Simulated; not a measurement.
# CH₃Cl₂ISi: single points with varied inputs, part 2 of 2

Gaussian basis; the settings change from run to run. The steps go on from the part before.

## Step 6: LC-wPBE/STO-3G

Contents of in.yaml:

```yaml
crystal:
  periodic: [false, false, false]
  atoms:
    - {symbol: C, position_ang: [-0.718139, -0.305228, 0.714271]}
    - {symbol: Si, position_ang: [0.547132, 0.143342, -0.551483]}
    - {symbol: Cl, position_ang: [2.286929, -0.865825, -0.195867]}
    - {symbol: Cl, position_ang: [-0.110802, -0.369306, -2.415932]}
    - {symbol: I, position_ang: [1.003696, 2.529360, -0.510830]}
    - {symbol: H, position_ang: [-0.908233, -1.380331, 0.677736]}
    - {symbol: H, position_ang: [-1.648829, 0.229587, 0.516067]}
    - {symbol: H, position_ang: [-0.359654, -0.038800, 1.710238]}
basis:
  gaussian: {orbitals: STO-3G}
hamiltonian: {xc: {name: LC-wPBE}}
output: {forces: true}
```

Launch:

```sh
$ dft run in.yaml --threads 4 --pin off --events-out ev --progress --plain --max-ram 10444MiB
```

Log, shortened:

```text
Functional definition: LC-wPBE
  name "LC-wPBE"
  cite "Vydrov & Scuseria, J. Chem. Phys. 125, 234109 (2006) doi:10.1063/1.2409292"
  cite "Heyd & Scuseria, J. Chem. Phys. 120, 7274 (2004) doi:10.1063/1.1668634"
  cite "Ernzerhof & Perdew, J. Chem. Phys. 109, 3313 (1998) doi:10.1063/1.476928"
  cite "Perdew, Burke & Ernzerhof, Phys. Rev. Lett. 77, 3865 (1996) doi:10.1103/PhysRevLett.77.3865"
  parent pbe
[...]
694 factors; integrals over basis functions are off by at most 2.6e-5 eV
255 factors; integrals over basis functions are off by at most 2.3e-6 eV
[...]
mean field -220083.42293210 eV, -8087.9166148526 hartree, gradient 3.1e-5 eV, S^2 0.000000; 0 other end points of the search recorded, 0 dependent functions left out
[...]
reference -220083.42293210 eV, -8087.9166148528 hartree; 55, 55 occupied and 7, 7 virtual orbitals, 694 factors
Total energy: -220083.42293210 eV, -8087.9166148528 hartree
Atom 0 at    -0.718139    -0.305228     0.714271 Å, force     0.009672    -0.148469    -0.046178 eV/Å
Atom 1 at     0.547132     0.143342    -0.551483 Å, force    -0.237018     1.205419     0.525653 eV/Å
Atom 2 at     2.286929    -0.865825    -0.195867 Å, force     0.827665    -0.605854     0.197660 eV/Å
Atom 3 at    -0.110802    -0.369306    -2.415932 Å, force    -0.367770    -0.357870    -0.909404 eV/Å
Atom 4 at     1.003696     2.529360    -0.510830 Å, force    -0.024622    -0.039203     0.017778 eV/Å
Atom 5 at    -0.908233    -1.380331     0.677736 Å, force    -0.090877    -0.012040     0.096117 eV/Å
Atom 6 at    -1.648829     0.229587     0.516067 Å, force    -0.073611    -0.018072     0.045620 eV/Å
Atom 7 at    -0.359654    -0.038800     1.710238 Å, force    -0.043439    -0.023911     0.072752 eV/Å
Dipole moment:    -0.418743    -0.041659     0.442908 e Å
```

Run time: 0.7 s. Hardware: 4 threads of INTEL XEON PLATINUM 8581C at 2.30GHz, shared host.

Largest force 1.336 eV/Å, dipole 2.93 D.

## Step 7: SVWN5/def2-TZVPD

This run has high accuracy, the search for lower states set to off.

Changes to in.yaml since step 6:

```diff
@@ -12,4 +12,6 @@
 basis:
-  gaussian: {orbitals: STO-3G}
-hamiltonian: {xc: {name: LC-wPBE}}
+  gaussian: {orbitals: def2-TZVPD}
+hamiltonian: {xc: {name: SVWN5}}
+accuracy: high
+scf: {lower_state_search: off}
 output: {forces: true}
```

The command is unchanged.

Log, shortened:

```text
Functional definition: SVWN5
  name "SVWN5"
  cite "Dirac, Proc. Camb. Phil. Soc. 26, 376 (1930) doi:10.1017/S0305004100016108"
  cite "Slater, Phys. Rev. 81, 385 (1951) doi:10.1103/PhysRev.81.385"
  cite "Vosko, Wilk & Nusair, Can. J. Phys. 58, 1200 (1980) doi:10.1139/p80-159"
[...]
4180 factors; integrals over basis functions are off by at most 5.1e-9 eV
[...]
mean field -41982.88731901 eV, -1542.8426519504 hartree, gradient 4.9e-8 eV, S^2 0.000000; 0 other end points of the search recorded, 0 dependent functions left out
[...]
reference -41982.88732525 eV, -1542.8426521797 hartree; 41, 41 occupied and 217, 217 virtual orbitals, 4180 factors
Total energy: -41982.88732525 eV, -1542.8426521797 hartree
Atom 0 at    -0.718139    -0.305228     0.714271 Å, force     0.347692     0.117138    -0.350344 eV/Å
Atom 1 at     0.547132     0.143342    -0.551483 Å, force    -0.104039     0.011511     0.114767 eV/Å
Atom 2 at     2.286929    -0.865825    -0.195867 Å, force    -0.090670     0.052616    -0.024990 eV/Å
Atom 3 at    -0.110802    -0.369306    -2.415932 Å, force     0.040824     0.025674     0.096533 eV/Å
Atom 4 at     1.003696     2.529360    -0.510830 Å, force    -0.024652    -0.148609    -0.006621 eV/Å
Atom 5 at    -0.908233    -1.380331     0.677736 Å, force    -0.038060    -0.304218    -0.026876 eV/Å
Atom 6 at    -1.648829     0.229587     0.516067 Å, force    -0.251590     0.161526    -0.073401 eV/Å
Atom 7 at    -0.359654    -0.038800     1.710238 Å, force     0.120494     0.084362     0.270933 eV/Å
Dipole moment:    -0.264671    -0.059843     0.272447 e Å
Checks for a lower state left out: stability, starts, cluster_reference, orbital_swaps, neighbouring_geometries, increment
```

Wall time 9 s (4 threads of INTEL XEON PLATINUM 8581C at 2.30GHz, shared host); peak memory 1.4 GiB.

Largest force 0.507 eV/Å, dipole 1.85 D.

## Step 8: wB97X/def2-SVPD

Options: charge +1, multiplicity 2, density fitting with def2-universal-jkfit, the search for lower states set to full.

Changes to in.yaml since step 7:

```diff
@@ -12,6 +12,6 @@
 basis:
-  gaussian: {orbitals: def2-TZVPD}
-hamiltonian: {xc: {name: SVWN5}}
-accuracy: high
-scf: {lower_state_search: off}
-output: {forces: true}
+  gaussian: {orbitals: def2-SVPD, fitting: {mean_field: def2-universal-jkfit}}
+total_charge: 1
+magnetization: {spin_polarized: true, initial_magnetization: 1}
+hamiltonian: {xc: {name: wB97X}}
+scf: {lower_state_search: full}
```

The command is unchanged.

Log, shortened:

```text
Functional definition: wB97X
  name "wB97X"
  cite "Chai & Head-Gordon, J. Chem. Phys. 128, 084106 (2008) doi:10.1063/1.2834918"
  cite "Becke, J. Chem. Phys. 107, 8554 (1997) doi:10.1063/1.475007"
[...]
  # The coefficients of nought are those of the uniform gas.
[...]
      + exact_x_lr(omega)
[...]
      + integral(e_c_pw_opposite_spin*poly(b97_u_opposite, 1, cos1, cos2, cos3, cos4))
731 factors; integrals over basis functions are off by at most 2.3e-1 eV
731 factors; integrals over basis functions are off by at most 9.6e-5 eV
[...]
mean field -42094.18362048 eV, -1546.9327155903 hartree, gradient 6.6e-6 eV, S^2 0.753020; 6 other end points of the search recorded, 0 dependent functions left out
reference -42094.18356859 eV, -1546.9327136834 hartree; 41, 40 occupied and 116, 117 virtual orbitals, 731 factors
Total energy: -42094.18356859 eV, -1546.9327136834 hartree
```

Run time: 24 s. Hardware: 4 threads of INTEL XEON PLATINUM 8581C at 2.30GHz, shared host; peak memory 1.1 GiB.

⟨S²⟩ 0.753.

## Step 9: LC-wPBE/STO-3G

This run has charge +1, multiplicity 2, atoms shaken by 0.03 Å.

Contents of in.yaml:

```yaml
crystal:
  periodic: [false, false, false]
  atoms:
    - {symbol: C, position_ang: [-0.685820, -0.322058, 0.657896]}
    - {symbol: Si, position_ang: [0.549143, 0.137356, -0.572186]}
    - {symbol: Cl, position_ang: [2.264834, -0.840239, -0.166052]}
    - {symbol: Cl, position_ang: [-0.131618, -0.390491, -2.455618]}
    - {symbol: I, position_ang: [0.995083, 2.496101, -0.514789]}
    - {symbol: H, position_ang: [-0.913485, -1.313076, 0.667078]}
    - {symbol: H, position_ang: [-1.637075, 0.256632, 0.540474]}
    - {symbol: H, position_ang: [-0.330923, -0.024417, 1.728213]}
basis:
  gaussian: {orbitals: STO-3G}
total_charge: 1
magnetization: {spin_polarized: true, initial_magnetization: 1}
hamiltonian: {xc: {name: LC-wPBE}}
```

Launched as before.

Log, shortened:

```text
Functional definition: LC-wPBE
  name "LC-wPBE"
  cite "Vydrov & Scuseria, J. Chem. Phys. 125, 234109 (2006) doi:10.1063/1.2409292"
  cite "Heyd & Scuseria, J. Chem. Phys. 120, 7274 (2004) doi:10.1063/1.1668634"
  cite "Ernzerhof & Perdew, J. Chem. Phys. 109, 3313 (1998) doi:10.1063/1.476928"
  cite "Perdew, Burke & Ernzerhof, Phys. Rev. Lett. 77, 3865 (1996) doi:10.1103/PhysRevLett.77.3865"
  parent pbe
[...]
694 factors; integrals over basis functions are off by at most 2.8e-5 eV
255 factors; integrals over basis functions are off by at most 3.2e-6 eV
[...]
mean field -220073.97132362 eV, -8087.5692746476 hartree, gradient 7.4e-6 eV, S^2 0.750961; 4 other end points of the search recorded, 0 dependent functions left out
reference -220073.97132363 eV, -8087.5692746478 hartree; 55, 54 occupied and 7, 8 virtual orbitals, 694 factors
Total energy: -220073.97132363 eV, -8087.5692746478 hartree
```

Wall time 2.4 s (4 threads of INTEL XEON PLATINUM 8581C at 2.30GHz, shared host).

⟨S²⟩ 0.751.

## Step 10: B97/x2c-TZVPPall

This run has charge +1, multiplicity 2, restricted open-shell orbitals, atoms shaken by 0.03 Å, a grid of angular degree 47, the search for lower states set to full.

Contents of in.yaml:

```yaml
crystal:
  periodic: [false, false, false]
  atoms:
    - {symbol: C, position_ang: [-0.638903, -0.319562, 0.722223]}
    - {symbol: Si, position_ang: [0.614271, 0.140335, -0.544467]}
    - {symbol: Cl, position_ang: [2.277590, -0.819819, -0.190423]}
    - {symbol: Cl, position_ang: [-0.108798, -0.315612, -2.441419]}
    - {symbol: I, position_ang: [1.005916, 2.512780, -0.530780]}
    - {symbol: H, position_ang: [-0.896472, -1.415528, 0.684984]}
    - {symbol: H, position_ang: [-1.671364, 0.212587, 0.473853]}
    - {symbol: H, position_ang: [-0.333489, -0.045759, 1.684067]}
basis:
  gaussian: {orbitals: x2c-TZVPPall, final_grid: {core_spheres: 20, valence_spheres: 16, degree: 47}}
total_charge: 1
magnetization: {spin_polarized: false, initial_magnetization: 1}
hamiltonian: {xc: {name: B97}}
scf: {lower_state_search: full}
```

Same command.

Log, shortened:

```text
Functional definition: B97
  name "B97"
  cite "Becke, J. Chem. Phys. 107, 8554 (1997) doi:10.1063/1.475007"
[...]
      + integral(e_c_pw_opposite_spin*poly(b97_u_opposite, cos0, cos1, cos2))
1818 factors; their error is unknown
[...]
mean field -227721.19794687 eV, -8368.5996695755 hartree, gradient 7.7e-6 eV, S^2 0.750000; 19 other end points of the search recorded, 0 dependent functions left out
reference -227721.19797059 eV, -8368.5996704473 hartree; 55, 54 occupied and 204, 205 virtual orbitals, 1818 factors
Total energy: -227721.19797059 eV, -8368.5996704473 hartree
Relativity: scalar
```

Run time: 2 min. Hardware: 4 threads of INTEL XEON PLATINUM 8581C at 2.30GHz, shared host; peak memory 2.3 GiB.

## Step 11: All runs side by side

```tsv
level	charge	multiplicity	geometry	functions	energy (eV)	time
rPW86-PBE/def2-TZVP	0	1	shaken	210	-42148.450	1.1 s
wPBEh/def2-SVPD	0	1	shaken	157	-42082.827	2.4 s
PBE-QIDH/STO-3G	0	1	shaken	62	-220073.822	1.2 s
BLYP/x2c-TZVPPall	0	1	relaxed	259	-227745.330	2.8 s
LC-wPBE/STO-3G	0	1	relaxed	62	-220083.423	0.7 s
SVWN5/def2-TZVPD	0	1	relaxed	258	-41982.887	9 s
wB97X/def2-SVPD	1	2	relaxed	157	-42094.184	24 s
LC-wPBE/STO-3G	1	2	shaken	62	-220073.971	2.4 s
B97/x2c-TZVPPall	1	2	shaken	259	-227721.198	2 min
```

## Step 12: What came out

The summary covers parts 1 to 2.

```
                                         quantity                    value
                                             runs                        9
                                         quickest    LC-wPBE/STO-3G, 0.7 s
                                          slowest  B97/x2c-TZVPPall, 2 min
spread of total energies, same state and geometry              185762.4 eV
                  dipole, same state and geometry           1.85 to 2.93 D
```

In words: Run time spans a factor of 174, from LC-wPBE/STO-3G to B97/x2c-TZVPPall. The jobs differ in tasks and options as well as level. The totals spread over 185762 eV; they can't be compared across methods or bases. At the PBE0-D4/def2-TZVP geometry and in the same state, runs without warnings or point charges leave forces up to 1.34 eV/Å (LC-wPBE/STO-3G), against 35.5 eV/Å where the atoms were moved.

Hardware used for the timed runs behind this: 4 threads of Intel Xeon Platinum 8581C. The machines were shared with other jobs. The program was a development build.
